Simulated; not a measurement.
# ZnO2: a line through a two-coordinate scan, part 2 of 2

How does the energy of ZnO2 (Pa-3, No. 205; 12 atoms in the cell) vary with volume per atom, at length along [111] over the lengths across it = 1.200?

DFT PBEsol, scalar-relativistic, plane waves, PAW.

## (8) Variant: occupations.method tetrahedron_uncorrected, ecutwfc left out, width left out

File input.yaml:

```yaml
crystal:
  lattice:
    - [4.8605305552, 0.3032134951, 0.3032134951]
    - [0.3032134951, 4.8605305552, 0.3032134951]
    - [0.3032134951, 0.3032134951, 4.8605305552]
  atoms:
    - { symbol: Zn, position: [0.0, 0.5, 0.5] }
    - { symbol: Zn, position: [0.5, 0.5, 0.0] }
    - { symbol: Zn, position: [0.5, 0.0, 0.5] }
    - { symbol: Zn, position: [0.0, 0.0, 0.0] }
    - { symbol: O, position: [0.4125424092, 0.0874575908, 0.9125424092] }
    - { symbol: O, position: [0.0874575908, 0.9125424092, 0.4125424092] }
    - { symbol: O, position: [0.9125424092, 0.4125424092, 0.0874575908] }
    - { symbol: O, position: [0.5874575908, 0.5874575908, 0.5874575908] }
    - { symbol: O, position: [0.4125424092, 0.4125424092, 0.4125424092] }
    - { symbol: O, position: [0.0874575908, 0.5874575908, 0.9125424092] }
    - { symbol: O, position: [0.9125424092, 0.0874575908, 0.5874575908] }
    - { symbol: O, position: [0.5874575908, 0.9125424092, 0.0874575908] }
kpoints:
  mp_grid: { grid: [6, 6, 6] }
hamiltonian:
  xc: pbesol
  pseudopotentials: { kind: paw, paw: { folder: soft_1 } }
scf:
  occupations: { method: tetrahedron_uncorrected }
output:
  forces: true
  eigenvalues: true
  stress: true
```

Run with:

```sh
> dft run input.yaml --threads 4 --pin off --max-ram 8192MiB --backend cpu --events-out ev --progress --plain --runs-dir out
```

The program printed, shortened:

```text
Warning: <dir> the record states the generating functional pbe (its physics header spells it `PBE`), which answers neither for hamiltonian.xc's functional nor for the pbesol family's — results may be inconsistent (PPs are generated against a specific XC)
[...]
Warning: RAYON_NUM_THREADS=4 ignored (pool sized by the plan → 4); use --threads N
[...]
Pseudopotentials: kind: paw
Pseudopotential: Zn, paw, valence charge 12, recommended cutoff 420 eV (normal), <dir>
Pseudopotential: O, paw, valence charge 6, recommended cutoff 420 eV (normal), <dir>
Functional definition: PBEsol
[...]
Crystal: 12 atoms, lattice volume = 113.544 Å³
Basis set: ecut = 420 eV, 2207 PW (Γ), exchange–correlation on 72×72×72 points (8 copies of the dense FFT grid, shifted against one another)
Bands: 60, of which v1, the nominal top of the filled ones, is band 48 counted from 1 (47 counted from 0)
Symmetry: 6 space group operations
Space group: R-3 (ITA 148), of the structure as read, at distance tolerance 4.8e-5 Å
k-points: 40 of 216
[...]
SCF iter  12: F=-17597.836877 eV  HF=-17597.836877 eV  |F-HF|=1.54e-8  |Δ(HF+E_count)|=   6.20e-8  Δρ=7.77e-6  dr2=4.98e-8  ethr=1.04e-10  ⟨swp⟩=9.4  Hψ=12717  notcnv=0
[...]
SCF converged after 12 iterations
Free energy (F): -17597.836877 eV
[...]
E sigma→0 (E₀):  -17597.836877 eV
Entropy (-TS):   -0.000444 eV (-0.037 meV/atom)
Fermi energy:    9.305533 eV
[...]
--- Forces (eV/Å), atoms counted from 1 ---
  atom   1  Zn    -0.00000000    -0.00000000    -0.00000000
  atom   2  Zn    -0.00000000     0.00000000     0.00000000
  atom   3  Zn     0.00000000     0.00000000     0.00000000
  atom   4  Zn     0.00000000     0.00000000    -0.00000000
  atom   5  O     -0.72330941     1.09412924    -0.80782935
  atom   6  O      1.09412924    -0.80782935    -0.72330941
  atom   7  O     -0.80782935    -0.72330941     1.09412924
  atom   8  O     -0.77130899    -0.77130899    -0.77130899
[...]
--- Stress (GPa, compression-positive) ---
        4.512601     -11.506309     -11.506310
      -11.506310       4.512601     -11.506309
      -11.506309     -11.506310       4.512601
  P = ⅓ Tr σ = 4.5126 GPa (45.126 kbar)
--- Band table (eV; the first three rows and the last of 40) ---
[...]
```

It took 7.3 s on 4 threads of Intel Xeon Platinum 8488C (Sapphire Rapids), shared host; peak memory 0.64 GiB.

```tsv
run	ending	energy change	pressure (GPa)	gap (eV)	force (eV/Å)	cycles	time
step 7	converged	0	4.5	0.00	1.51	13	8.1 s
variant	converged	+5.3 meV/atom (σ→0)	4.5	0.00	1.54	12	7.3 s
```

Changing the smearing and cutoff moves the energy by +5.3 meV/atom (σ→0 values), and the largest force goes from 1.51 to 1.54 eV/Å. More than one kind of setting changed, and this run alone doesn't tell their shares apart.

## (9) Point (9.616 Å³, 1.200)

File input.yaml:

```yaml
crystal:
  lattice:
    - [4.8866849097, 0.3048450769, 0.3048450769]
    - [0.3048450769, 4.8866849097, 0.3048450769]
    - [0.3048450769, 0.3048450769, 4.8866849097]
  atoms:
    - { symbol: Zn, position: [0.0, 0.5, 0.5] }
    - { symbol: Zn, position: [0.5, 0.5, 0.0] }
    - { symbol: Zn, position: [0.5, 0.0, 0.5] }
    - { symbol: Zn, position: [0.0, 0.0, 0.0] }
    - { symbol: O, position: [0.4125424092, 0.0874575908, 0.9125424092] }
    - { symbol: O, position: [0.0874575908, 0.9125424092, 0.4125424092] }
    - { symbol: O, position: [0.9125424092, 0.4125424092, 0.0874575908] }
    - { symbol: O, position: [0.5874575908, 0.5874575908, 0.5874575908] }
    - { symbol: O, position: [0.4125424092, 0.4125424092, 0.4125424092] }
    - { symbol: O, position: [0.0874575908, 0.5874575908, 0.9125424092] }
    - { symbol: O, position: [0.9125424092, 0.0874575908, 0.5874575908] }
    - { symbol: O, position: [0.5874575908, 0.9125424092, 0.0874575908] }
basis:
  ecutwfc: 520.0
kpoints:
  mp_grid: { grid: [6, 6, 6] }
hamiltonian:
  xc: pbesol
  pseudopotentials: { kind: paw, paw: { folder: soft_1 } }
scf:
  occupations: { method: gaussian, width: 0.05 }
output:
  forces: true
  stress: true
  eigenvalues: true
```

Run with:

```sh
> dft run input.yaml --threads 4 --pin off --max-ram 8192MiB --backend cpu --events-out ev --progress --plain --runs-dir out
```

The program printed, shortened:

```text
[...]
SCF converged after 13 iterations
Free energy (F): -17597.936977 eV
[...]
E sigma→0 (E₀):  -17597.935579 eV
Entropy (-TS):   -0.002794 eV (-0.233 meV/atom)
Fermi energy:    9.054203 eV
[...]
--- Forces (eV/Å), atoms counted from 1 ---
  atom   1  Zn     0.00000000     0.00000000     0.00000000
  atom   2  Zn     0.00000000     0.00000000     0.00000000
  atom   3  Zn     0.00000000     0.00000000     0.00000000
  atom   4  Zn     0.00000000     0.00000000     0.00000000
  atom   5  O     -0.61827197     0.94181777    -0.69486267
  atom   6  O      0.94181777    -0.69486267    -0.61827197
  atom   7  O     -0.69486267    -0.61827197     0.94181777
  atom   8  O     -0.64371919    -0.64371919    -0.64371919
[...]
--- Stress (GPa, compression-positive) ---
        1.638233     -10.886085     -10.886086
      -10.886086       1.638233     -10.886085
      -10.886085     -10.886086       1.638233
  P = ⅓ Tr σ = 1.6382 GPa (16.382 kbar)
--- Band table (eV; the first three rows and the last of 40) ---
[...]
```

Wall time 7 s (4 threads of Intel Xeon Platinum 8488C (Sapphire Rapids), shared host); peak memory 0.75 GiB.

On the map this point reads 136 meV/atom.

## (10) Point (9.769 Å³, 1.200)

input.yaml: that of step 9 with these lines changed.

```diff
@@ -2,5 +2,5 @@
   lattice:
-    - [4.8866849097, 0.3048450769, 0.3048450769]
-    - [0.3048450769, 4.8866849097, 0.3048450769]
-    - [0.3048450769, 0.3048450769, 4.8866849097]
+    - [4.9125396227, 0.3064579662, 0.3064579662]
+    - [0.3064579662, 4.9125396227, 0.3064579662]
+    - [0.3064579662, 0.3064579662, 4.9125396227]
   atoms:
```

Run with:

```sh
> dft run input.yaml --threads 4 --pin off --max-ram 8192MiB --backend cpu --events-out ev --progress --plain --runs-dir out
```

The program printed, shortened:

```text
[...]
SCF converged after 11 iterations
Free energy (F): -17597.940528 eV
[...]
E sigma→0 (E₀):  -17597.939074 eV
Entropy (-TS):   -0.002908 eV (-0.242 meV/atom)
Fermi energy:    8.784515 eV
[...]
--- Forces (eV/Å), atoms counted from 1 ---
  atom   1  Zn     0.00000000     0.00000000     0.00000000
  atom   2  Zn     0.00000000     0.00000000     0.00000000
  atom   3  Zn     0.00000000     0.00000000     0.00000000
  atom   4  Zn     0.00000000    -0.00000000    -0.00000000
  atom   5  O     -0.52569675     0.82705776    -0.60294520
  atom   6  O      0.82705776    -0.60294520    -0.52569675
  atom   7  O     -0.60294520    -0.52569675     0.82705776
  atom   8  O     -0.62092835    -0.62092835    -0.62092835
[...]
--- Stress (GPa, compression-positive) ---
       -0.980524     -10.557514     -10.557514
      -10.557514      -0.980524     -10.557514
      -10.557514     -10.557514      -0.980524
  P = ⅓ Tr σ = -0.9805 GPa (-9.805 kbar)
--- Band table (eV; the first three rows and the last of 40) ---
[...]
```

It took 5.7 s on 4 threads of Intel Xeon Platinum 8488C (Sapphire Rapids), shared host; peak memory 0.76 GiB.

That is 136 meV/atom from the zero.

## (11) Point (9.923 Å³, 1.200)

input.yaml: that of step 10 with these lines changed.

```diff
@@ -2,5 +2,5 @@
   lattice:
-    - [4.9125396227, 0.3064579662, 0.3064579662]
-    - [0.3064579662, 4.9125396227, 0.3064579662]
-    - [0.3064579662, 0.3064579662, 4.9125396227]
+    - [4.9382191599, 0.3080599276, 0.3080599276]
+    - [0.3080599276, 4.9382191599, 0.3080599276]
+    - [0.3080599276, 0.3080599276, 4.9382191599]
   atoms:
```

Run with:

```sh
> dft run input.yaml --threads 4 --pin off --max-ram 8192MiB --backend cpu --events-out ev --progress --plain --runs-dir out
```

The program printed, shortened:

```text
[...]
SCF converged after 13 iterations
Free energy (F): -17597.915114 eV
[...]
E sigma→0 (E₀):  -17597.913611 eV
Entropy (-TS):   -0.003007 eV (-0.251 meV/atom)
Fermi energy:    8.522624 eV
[...]
--- Forces (eV/Å), atoms counted from 1 ---
  atom   1  Zn     0.00000000    -0.00000000    -0.00000000
  atom   2  Zn     0.00000000     0.00000000    -0.00000000
  atom   3  Zn    -0.00000000    -0.00000000    -0.00000000
  atom   4  Zn     0.00000000     0.00000000    -0.00000000
  atom   5  O     -0.43666737     0.71712148    -0.51443271
  atom   6  O      0.71712148    -0.51443271    -0.43666737
  atom   7  O     -0.51443271    -0.43666737     0.71712148
  atom   8  O     -0.59937694    -0.59937694    -0.59937694
[...]
--- Stress (GPa, compression-positive) ---
       -3.390106     -10.239752     -10.239753
      -10.239753      -3.390106     -10.239752
      -10.239752     -10.239753      -3.390106
  P = ⅓ Tr σ = -3.3901 GPa (-33.901 kbar)
--- Band table (eV; the first three rows and the last of 40) ---
[...]
```

Wall time 6.8 s (4 threads of Intel Xeon Platinum 8488C (Sapphire Rapids), shared host); peak memory 0.77 GiB.

On the map this point reads 138 meV/atom.

## (12) Point (10.231 Å³, 1.200)

input.yaml: that of step 11 with these lines changed.

```diff
@@ -2,5 +2,5 @@
   lattice:
-    - [4.9382191599, 0.3080599276, 0.3080599276]
-    - [0.3080599276, 4.9382191599, 0.3080599276]
-    - [0.3080599276, 0.3080599276, 4.9382191599]
+    - [4.9887919333, 0.3112147987, 0.3112147987]
+    - [0.3112147987, 4.9887919333, 0.3112147987]
+    - [0.3112147987, 0.3112147987, 4.9887919333]
   atoms:
```

Run with:

```sh
> dft run input.yaml --threads 4 --pin off --max-ram 8192MiB --backend cpu --events-out ev --progress --plain --runs-dir out
```

The program printed, shortened:

```text
[...]
SCF converged after 13 iterations
Free energy (F): -17597.786664 eV
[...]
E sigma→0 (E₀):  -17597.785084 eV
Entropy (-TS):   -0.003161 eV (-0.263 meV/atom)
Fermi energy:    8.023649 eV
[...]
--- Forces (eV/Å), atoms counted from 1 ---
  atom   1  Zn     0.00000000     0.00000000     0.00000000
  atom   2  Zn    -0.00000000     0.00000000     0.00000000
  atom   3  Zn     0.00000000    -0.00000000     0.00000000
  atom   4  Zn     0.00000000     0.00000000     0.00000000
  atom   5  O     -0.26967805     0.51207010    -0.34817453
  atom   6  O      0.51207010    -0.34817453    -0.26967805
  atom   7  O     -0.34817453    -0.26967805     0.51207010
  atom   8  O     -0.56055524    -0.56055524    -0.56055524
[...]
--- Stress (GPa, compression-positive) ---
       -7.621959      -9.639488      -9.639489
       -9.639489      -7.621959      -9.639488
       -9.639488      -9.639489      -7.621959
  P = ⅓ Tr σ = -7.6220 GPa (-76.220 kbar)
--- Band table (eV; the first three rows and the last of 40) ---
[...]
```

Run time: 6.8 s. Hardware: 4 threads of Intel Xeon Platinum 8488C (Sapphire Rapids), shared host; peak memory 0.77 GiB.

On the map this point reads 148 meV/atom.

## (13) Grid point (10.385 Å³, 1.200)

input.yaml: that of step 12 with these lines changed.

```diff
@@ -2,5 +2,5 @@
   lattice:
-    - [4.9887919333, 0.3112147987, 0.3112147987]
-    - [0.3112147987, 4.9887919333, 0.3112147987]
-    - [0.3112147987, 0.3112147987, 4.9887919333]
+    - [5.0136983, 0.3127685275, 0.3127685275]
+    - [0.3127685275, 5.0136983, 0.3127685275]
+    - [0.3127685275, 0.3127685275, 5.0136983]
   atoms:
```

Run with:

```sh
> dft run input.yaml --threads 4 --pin off --max-ram 8192MiB --backend cpu --events-out ev --progress --plain --runs-dir out
```

The program printed, shortened:

```text
[...]
SCF converged after 13 iterations
Free energy (F): -17597.687905 eV
[...]
E sigma→0 (E₀):  -17597.686294 eV
Entropy (-TS):   -0.003222 eV (-0.268 meV/atom)
Fermi energy:    7.785849 eV
[...]
--- Forces (eV/Å), atoms counted from 1 ---
  atom   1  Zn     0.00000000     0.00000000     0.00000000
  atom   2  Zn     0.00000000     0.00000000     0.00000000
  atom   3  Zn     0.00000000     0.00000000     0.00000000
  atom   4  Zn     0.00000000    -0.00000000     0.00000000
  atom   5  O     -0.19132511     0.41639737    -0.27004793
  atom   6  O      0.41639737    -0.27004793    -0.19132511
  atom   7  O     -0.27004793    -0.19132511     0.41639737
  atom   8  O     -0.54303278    -0.54303278    -0.54303278
[...]
--- Stress (GPa, compression-positive) ---
       -9.476255      -9.355910      -9.355911
       -9.355911      -9.476255      -9.355910
       -9.355910      -9.355911      -9.476255
  P = ⅓ Tr σ = -9.4763 GPa (-94.763 kbar)
--- Band table (eV; the first three rows and the last of 40) ---
[...]
```

It took 7.1 s on 4 threads of Intel Xeon Platinum 8488C (Sapphire Rapids), shared host; peak memory 0.78 GiB.

On the map this point reads 157 meV/atom.

## (14) Results

What follows sums up all 2 parts.

| volume per atom (Å³) | step | energy (meV/atom) | slope (meV/atom per Å³) | pressure (GPa) | largest force on an atom (eV/Å) |
| --- | --- | --- | --- | --- | --- |
| 8.846 | 3 | 182 | −118 | 18.8 | 2.32 |
| 9.000 | 4 | 166 | −92 | 14.8 | 2.10 |
| 9.154 | 5 | 154 | −69 | 11.0 | 1.90 |
| 9.308 | 6 | 145 | −48 | 7.6 | 1.70 |
| 9.462 | 7 | 139 | −28 | 4.5 | 1.50 |
| 9.616 | 9 | 136 | −10 | 1.6 | 1.32 |
| 9.769 | 10 | 136 | 6 | −1.0 | 1.15 |
| 9.923 | 11 | 138 | 21 | −3.4 | 1.04 |
| 10.077 | – | 142 | 35 | −5.6 | 1.00 |
| 10.231 | 12 | 148 | 48 | −7.6 | 0.97 |
| 10.385 | 13 | 157 | 59 | −9.5 | 0.94 |

Energies count from the relaxed crystal. Rows without a step come from runs not printed here or follow by symmetry. Slopes come from the forces (and the stress, where the cell changes), not from differences of energies.

```tsv
run	outcome
step 8, run with occupations.method tetrahedron_uncorrected, ecutwfc left out, width left out (against step 7)	+5.3 meV/atom; the largest force goes from 1.51 to 1.54 eV/Å
```

In words: The lowest point of the line is at 9.769 Å³, 136 meV/atom from the zero. A fit to energies and slopes at the lowest point and its two neighbours puts the minimum at 9.7101 Å³, with a curvature of about 110 meV/atom per (Å³)². V·d²E/dV² there is about 160 GPa, a bulk modulus under this line's constraint. The highest point computed, at 8.846 Å³, lies 46 meV/atom above the lowest. This is one cut through a surface in two coordinates; the map's lowest point lies off it. With the other coordinates free, the energies away from the reference would be the same or lower. The gap on the mesh closes on part of the grid. The final runs have no spin polarisation, so no magnetic state was tried and one may lie lower.

These are semilocal Kohn-Sham gaps, which aren't the measured quantity. Such gaps usually fall short of the measured ones.
